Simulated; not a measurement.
**Mg: response to strain**

Aim: deform Mg (equal xx and yy strain of +1 %) and compute stress, forces and field gradients with LAPW, PAW and all-electron datasets made for the crystal.

Method: DFT PBEsol, scalar-relativistic.

**What is known from experiment.**

Magnesium, hexagonal close-packed (P6₃/mmc)

Q: What is the spacing of the hexagonal planes?
A: STEM fringes in the Mg layers of a Mg/Co multilayer give c/2 = 0.26 ± 0.01 nm, matching bulk Mg [3]. This agrees with the hexagonal close-packed structure but is too coarse to test a computed c.

Q: How stiff is it?
A: Nanoindentation of a diamond-polished polycrystal gives a Young modulus of 38 ± 2 GPa [2], below the usual 45 GPa or so.

Q: How well does it conduct?
A: At room temperature, a film on glass has a resistivity of 5.69 ± 0.06 μΩ cm, above the usual 4.4 μΩ cm or so, probably because of surface oxide or impurities [1]. Phonons and defects supply all of this, so a static, perfect crystal would show none.

Q: What do core-level spectra show?
A: XPS of an argon-sputtered film puts Mg 2p at 48.7 eV [6], a doubtful value about 1 eV below the usual one. In ball-milled Mg(B₃H₈)₂–MgH₂, a small, broad X-ray absorption peak near 1300 eV is assigned to metallic Mg at the surface [5].

Q: How does its deposition compare with sodium's?
A: In tetrahydrofuran, cyclic voltammetry places Mg deposition 0.57 V above that of Na [4], which is not a difference of standard potentials.

Sources

[1] "The highly tunable Mg-Ni-H switchable mirror system" (2005, arXiv:cond-mat/0503147)
[2] "Enhancing Magnesium Bioactivity for Biomedical Applications: Effects of Laser Texturing and Sandblasting on Surface Properties" (2024, doi:10.3390/ma17204978)
[3] "Investigation of the thermal stability of Mg/Co periodic multilayers for EUV applications" (2011, arXiv:1112.1292)
[4] "Magnesium-Sodium Hybrid Battery With High Voltage, Capacity and Cyclability" (2018, doi:10.3389/fchem.2018.00611)
[5] "Thermal Conversion of Unsolvated Mg(B3H8)2 to BH4– in the Presence of MgH2" (2021, doi:10.1021/acsaem.1c00159)
[6] "Destabilized Passivation Layer on Magnesium-Based Intermetallics as Potential Anode Active Materials for Magnesium Ion Batteries" (2019, doi:10.3389/fchem.2019.00007)

The runs below aren't set against these values.

## (1) The system as given

It takes space group P6_3/mmc (No. 194, hexagonal). Conventional cell: a = 3.209 Å, b = 3.209 Å, c = 5.210 Å, α = 90.00°, β = 90.00°, γ = 120.00°. Mg (site symmetry -6m2) has 12 Mg at 3.20 to 3.21 Å as nearest neighbours.

Coordinates:

```xyz
2
Lattice="3.2093 0.0000 0.0000 -1.6046 2.7793 0.0000 0.0000 0.0000 5.2103" Properties=species:S:1:pos:R:3 pbc="T T T"
Mg    0.0000    1.8529    1.3026
Mg    1.6046    0.9264    3.9077
```

Atoms are numbered in the order of the input: Mg1, Mg2.

## (2) After the deformation

Space group P6_3/mmc before, P6_3/mmc after.

## (3) LAPW, all electrons

Input file input.yaml:

```yaml
crystal:
  lattice:
    - [3.2413642478, 0.0, 0.0]
    - [-1.6206821239, 2.8071037816, 0.0]
    - [0.0, 0.0, 5.21033]
  atoms:
    - { symbol: Mg, position: [0.3333333333, 0.6666666667, 0.25] }
    - { symbol: Mg, position: [0.6666666667, 0.3333333333, 0.75] }
kpoints:
  mp_grid: { grid: [12, 12, 7] }
  band_path:
    path:
      - [0.0, 0.0, 0.0]
      - [0.5, 0.0, 0.0]
      - [0.3333333333, 0.3333333333, 0.0]
      - [0.0, 0.0, 0.0]
      - [0.0, 0.0, 0.5]
      - [0.5, 0.0, 0.5]
      - [0.3333333333, 0.3333333333, 0.5]
      - [0.0, 0.0, 0.5]
      - [0.5, 0.0, 0.5]
    npoints: 5
scf:
  occupations: { method: fermi_dirac, width: 0.08 }
hamiltonian:
  xc: pbesol
  pseudopotentials: { kind: all_electron, lapw: { basis_error: 0.0005 } }
output:
  forces: true
  stress: true
  eigenvalues: true
```

Started as:

```bash
$ dft run input.yaml --threads 1 --pin off --max-ram 3072MiB --backend cpu --events-out ev --progress --plain --runs-dir out
```

Log, shortened:

```text
LAPW: plane waves up to 5.497 Å⁻¹, error target 5.0e-4 eV per atom; small_component_spin mean_spin; Mg in spheres of 1.604 Å, 10 of its electrons in bands, Dirac shells []
[...]
Pseudopotentials: kind: all_electron
Pseudopotential: Mg, LAPW, valence charge 10, Koelling and Harmon's equation, gaussian nucleus
Functional definition: PBEsol
[...]
Crystal: 2 atoms, lattice volume = 47.408 Å³
Basis set: ecut = 115.12821116040988 eV, 135 PW (Γ), exchange–correlation at level 2
Bands: 14, of which v1, the nominal top of the filled ones, is band 10 counted from 1 (9 counted from 0)
Symmetry: 24 space group operations
Space group: P63/mmc (ITA 194), of the structure as read, at distance tolerance 3.6e-5 Å
k-points: 76 of 1008
[...]
SCF iter   1: F=—  HF=-10879.307122 eV  |F-HF|=—  |Δ(HF+E_count)|=         —  Δρ=7.39e-3  dr2=2.19e-2  ethr=1.09e-4  ⟨swp⟩=3.3  Hψ=8066  notcnv=0
[...]
SCF iter   6: F=-10879.288296 eV  HF=-10879.288296 eV  |F-HF|=1.18e-9  |Δ(HF+E_count)|=   5.22e-9  Δρ=2.16e-6  dr2=2.62e-9  ethr=1.83e-9  ⟨swp⟩=2.0  Hψ=3028  notcnv=0
[...]
NSCF: frozen V_eff on 41 k-points
SCF converged after 6 iterations
Free energy (F): -10879.288296 eV
[...]
E sigma→0 (E₀):  -10879.279190 eV
Entropy (-TS):   -0.018212 eV (-9.106 meV/atom)
Fermi energy:    5.055294 eV
[...]
--- Forces (eV/Å), atoms counted from 1 ---
  atom   1  Mg     0.00000000     0.00000000     0.00000000
  atom   2  Mg    -0.00000000    -0.00000000    -0.00000000
[...]
--- Stress (GPa, compression-positive) ---
       -1.690121       0.000000       0.000000
        0.000000      -1.690121       0.000000
        0.000000       0.000000      -1.904393
  P = ⅓ Tr σ = -1.7615 GPa (-17.615 kbar)
--- Band table (eV; the first three rows and the last of 76) ---
  k-point 0: bands = ["-70.6337", "-70.6310", "-37.5962", "-37.5701", "-37.5701", "-37.5665", "-37.5655", "-37.5655", "-1.6915", "3.5220", "3.9502", "15.7370", "15.7370", "15.7638"]
[...]
```

It took 5 s on 1 thread of Arm Neoverse V2, shared host; peak memory 0.23 GiB.

This run gives: pressure -1.76 GPa; no gap.

## (4) PAW with frozen cores

Input file input.yaml:

```yaml
crystal:
  lattice:
    - [3.2413642478, 0.0, 0.0]
    - [-1.6206821239, 2.8071037816, 0.0]
    - [0.0, 0.0, 5.21033]
  atoms:
    - { symbol: Mg, position: [0.3333333333, 0.6666666667, 0.25] }
    - { symbol: Mg, position: [0.6666666667, 0.3333333333, 0.75] }
kpoints:
  mp_grid: { grid: [12, 12, 7] }
scf:
  occupations: { method: fermi_dirac, width: 0.08 }
hamiltonian:
  xc: pbesol
  pseudopotentials: { kind: paw }
output:
  forces: true
  stress: true
  eigenvalues: true
  efg: { contact_densities: true }
```

Started as:

```bash
$ dft run input.yaml --threads 1 --pin off --max-ram 3072MiB --backend cpu --events-out ev --progress --plain --runs-dir out
```

Log, shortened:

```text
[...]
Pseudopotentials: kind: paw
Pseudopotential: Mg, paw, valence charge 10, recommended cutoff 420 eV (normal)
[... 1 set-up line as earlier in the session ...]
[...]
Crystal: 2 atoms, lattice volume = 47.408 Å³
Basis set: ecut = 420 eV, 941 PW (Γ), exchange–correlation on 48×48×72 points (8 copies of the dense FFT grid, shifted against one another)
Bands: 14, of which v1, the nominal top of the filled ones, is band 10 counted from 1 (9 counted from 0)
[... 2 set-up lines as earlier in the session ...]
k-points: 76 of 1008
[...]
SCF iter   1: F=—  HF=-3824.099670 eV  |F-HF|=—  |Δ(HF+E_count)|=         —  Δρ=1.85e-3  dr2=8.53e-4  ethr=1.77e-3  ⟨swp⟩=5.0  Hψ=5415  notcnv=0
[...]
--- Forces (eV/Å), atoms counted from 1 ---
  atom   1  Mg     0.00000000     0.00000000     0.00000000
  atom   2  Mg     0.00000000    -0.00000000    -0.00000000
[...]
--- Stress (GPa, compression-positive) ---
       -1.669499       0.000000       0.000000
       -0.000000      -1.669499       0.000000
        0.000000       0.000000      -1.883254
  P = ⅓ Tr σ = -1.7408 GPa (-17.408 kbar)
--- PAW observables at the nuclei: V_zz in 10²¹ V/m², potentials from the cell's mean, atoms counted from 1 ---
  atom   1  Mg V_zz =    +0.061174   η = 0.0000   by run symmetry: allowed
            electrostatic potential = -1098.008305 V   contact ρ = 7766.171085 e/Å³
  atom   2  Mg V_zz =    +0.061174   η = 0.0000   by run symmetry: allowed
            electrostatic potential = -1098.008305 V   contact ρ = 7766.171085 e/Å³
--- Band table (eV; the first three rows and the last of 76) ---
  k-point 0: bands = ["-70.3531", "-70.3504", "-37.3101", "-37.2839", "-37.2839", "-37.2802", "-37.2792", "-37.2792", "-1.4439", "3.7702", "4.1979", "15.9956", "15.9956", "16.0189"]
[...]
```

Run time: 3.5 s. Hardware: 1 thread of Arm Neoverse V2, shared host; peak memory 0.32 GiB.

Read from it: pressure -1.74 GPa; no gap; Vzz Mg1 0.06 (η = 0.00) (10²¹ V/m²).

## (5) All-electron PAW on datasets made for the crystal

input.yaml, as its differences from that of step 4:

```diff
@@ -14,3 +14,3 @@
   xc: pbesol
-  pseudopotentials: { kind: paw }
+  pseudopotentials: { kind: all_electron, datasets: crystal }
 output:
```

Started as:

```bash
$ dft run input.yaml --threads 1 --pin off --max-ram 3072MiB --backend cpu --events-out ev --progress --plain --runs-dir out
```

Log, shortened:

```text
[...]
band count auto-derived: 7 (N_el = 4.0; filled up to band 2; 6 by the electrons, moments and atoms)
[...]
[... 1 set-up line as earlier in the session ...]
Pseudopotential: Mg, paw, valence charge 2, recommended cutoff 100 eV (normal), Koelling and Harmon's equation, gaussian nucleus
[... 1 set-up line as earlier in the session ...]
[...]
Crystal: 2 atoms, lattice volume = 47.408 Å³
Basis set: ecut = 100 eV, 111 PW (Γ), exchange–correlation on 24×24×36 points (8 copies of the dense FFT grid, shifted against one another)
Bands: 7, of which v1, the nominal top of the filled ones, is band 2 counted from 1 (1 counted from 0)
[... 2 set-up lines as earlier in the session ...]
k-points: 76 of 1008
[...]
SCF iter   1: F=—  HF=-10879.309996 eV  |F-HF|=—  |Δ(HF+E_count)|=         —  Δρ=1.40e-2  dr2=1.15e-1  ethr=2.82e-3  ⟨swp⟩=3.4  Hψ=3539  notcnv=0
[...]
  The terms above E_closure are by the made datasets' own strengths, without shells solved beside the bands.
--- Forces (eV/Å), atoms counted from 1 ---
  atom   1  Mg     0.00000000     0.00000000     0.00000000
  atom   2  Mg    -0.00000000    -0.00000000    -0.00000000
[...]
--- Stress (GPa, compression-positive) ---
       -1.692135       0.000000       0.000000
        0.000000      -1.692135       0.000000
        0.000000       0.000000      -1.905835
  P = ⅓ Tr σ = -1.7634 GPa (-17.634 kbar)
--- PAW observables at the nuclei: V_zz in 10²¹ V/m², potentials from the cell's mean, atoms counted from 1 ---
  atom   1  Mg V_zz =    +0.063870   η = 0.0000   by run symmetry: allowed
            electrostatic potential = -1096.995224 V   contact ρ = 7770.485834 e/Å³
  atom   2  Mg V_zz =    +0.063870   η = 0.0000   by run symmetry: allowed
            electrostatic potential = -1096.995224 V   contact ρ = 7770.485834 e/Å³
--- Band table (eV; the first three rows and the last of 76) ---
  k-point 0: bands = ["-1.6915", "3.5220", "3.9503", "15.7371", "15.7371"]
[...]
```

Wall time 1.8 s (1 thread of Arm Neoverse V2, shared host); peak memory 0.25 GiB.

This run gives: pressure -1.76 GPa; no gap; Vzz Mg1 0.06 (η = 0.00) (10²¹ V/m²).

## (6) Stress and forces compared

Stress (GPa, compression positive):

| method | xx | yy | zz | yz | xz | xy |
| --- | --- | --- | --- | --- | --- | --- |
| LAPW | -1.69 | -1.69 | -1.90 | 0.00 | 0.00 | 0.00 |
| PAW | -1.67 | -1.67 | -1.88 | 0.00 | 0.00 | 0.00 |
| crystal datasets | -1.69 | -1.69 | -1.91 | 0.00 | 0.00 | 0.00 |

```
          method  pressure (GPa)  Vzz Mg1 (10²¹ V/m²)  SCF cycles, all passes
            LAPW           -1.76                    –                       6
             PAW           -1.74                 0.06                       6
crystal datasets           -1.76                 0.06                       5
```

## (7) Results

| quantity | value |
| --- | --- |
| pressure | LAPW -1.76, PAW -1.74, crystal datasets -1.76 GPa |
| largest shear or deviatoric stress (LAPW) | 0.14 GPa |

The largest part of the stress beyond the pressure is 0.14 GPa in size, in the zz component; the atoms are carried along and not relaxed. No run of the undeformed cell stands beside it, so the pressure holds what the given cell had before the change. PAW: stress within 0.02 GPa of LAPW. Crystal datasets: stress within 0.01 GPa of LAPW.
